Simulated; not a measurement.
Runs of the program on ZrB. It takes space group Fm-3m (No. 225, cubic). Conventional cell: a = 4.650 Å, b = 4.650 Å, c = 4.650 Å, α = 90.00°, β = 90.00°, γ = 90.00°. Around Zr (site symmetry m-3m) lie 6 B at 2.33 Å. B (site symmetry m-3m) has 6 Zr at 2.33 Å as nearest neighbours.

```csv
task,level,spin,U,k mesh,cutoff (eV),smearing,points for each segment of the path,hubbard projectors,double counting,other keys,mesh quality,gap on the mesh (eV),pressure (GPa)
topological invariants,LDA,"SOC, no magnetisation",-,10 × 10 × 10,420,cold 0.1 eV,14,-,-,-,not flagged,none,(a)
density of states,r2SCAN0,off,-,5 × 5 × 5,500,methfessel-paxton 0.05 eV,-,-,-,-,coarse,none,36.1
single point,LC-wPBE+D3(BJ),"SOC, no magnetisation",-,5 × 5 × 5,420,fermi-dirac 0.1 eV,-,-,-,-,coarse,none,23.0
atomic charges,LDA+U,"SOC, no magnetisation",Zr d U = 6.2 eV,10 × 10 × 10,450,fermi-dirac 0.1 eV,-,ortho-atomic (the default),fll (the default),hamiltonian.pseudopotentials = kind paw_fr; …,not flagged,none,36.7
band structure,exchange-only PBE,"SOC, no magnetisation",-,12 × 12 × 12,420,fermi-dirac 0.05 eV,14,-,-,kpoints.mp_grid.grid = 12 × 12 × 12,not flagged,none,55.0
```

Alike in all rows: potentials or basis built-in PAW; cell as given.

Problem. Estimate the missing entries.

Solution. (a) 24.9.

Caveats: some runs use coarse meshes; the PAW data sets come from PBE, with cores solved anew for the run's functional, which leaves a small shift of forces and pressure; the pressure on the cell as given is tens of GPa (some runs); so large a pressure means that the cell lies far from this level's equilibrium, or that cutoff or potentials fall short (some runs); the thresholds are loose for stress (some runs); pairwise dispersion overbinds metals, which lowers pressure and volume (some runs); U without spin polarisation on a metal has little footing (some runs); the U is typed as a test and isn't derived for this compound (some runs).

A k mesh can miss the band edges, and rows without SOC leave out spin-orbit coupling on Zr.

A gap of «none» marks a metal or a gap under the smearing width.

Runs at the PBE level aren't shown here.

Time and hardware: 5 timed runs behind this (inputs of 2 atoms) took 14 s to 2 min of wall time each (median 23 s), on one thread of Arm Neoverse V1. Of these: LC-wPBE+D3(BJ) single point with spin-orbit coupling, 2 min. Launch command: `dft run input.yaml --threads 1 --pin off --max-ram 2560MiB --backend cpu --events-out ev --progress --plain --runs-dir out`. The hosts were shared, and the program was a development build.
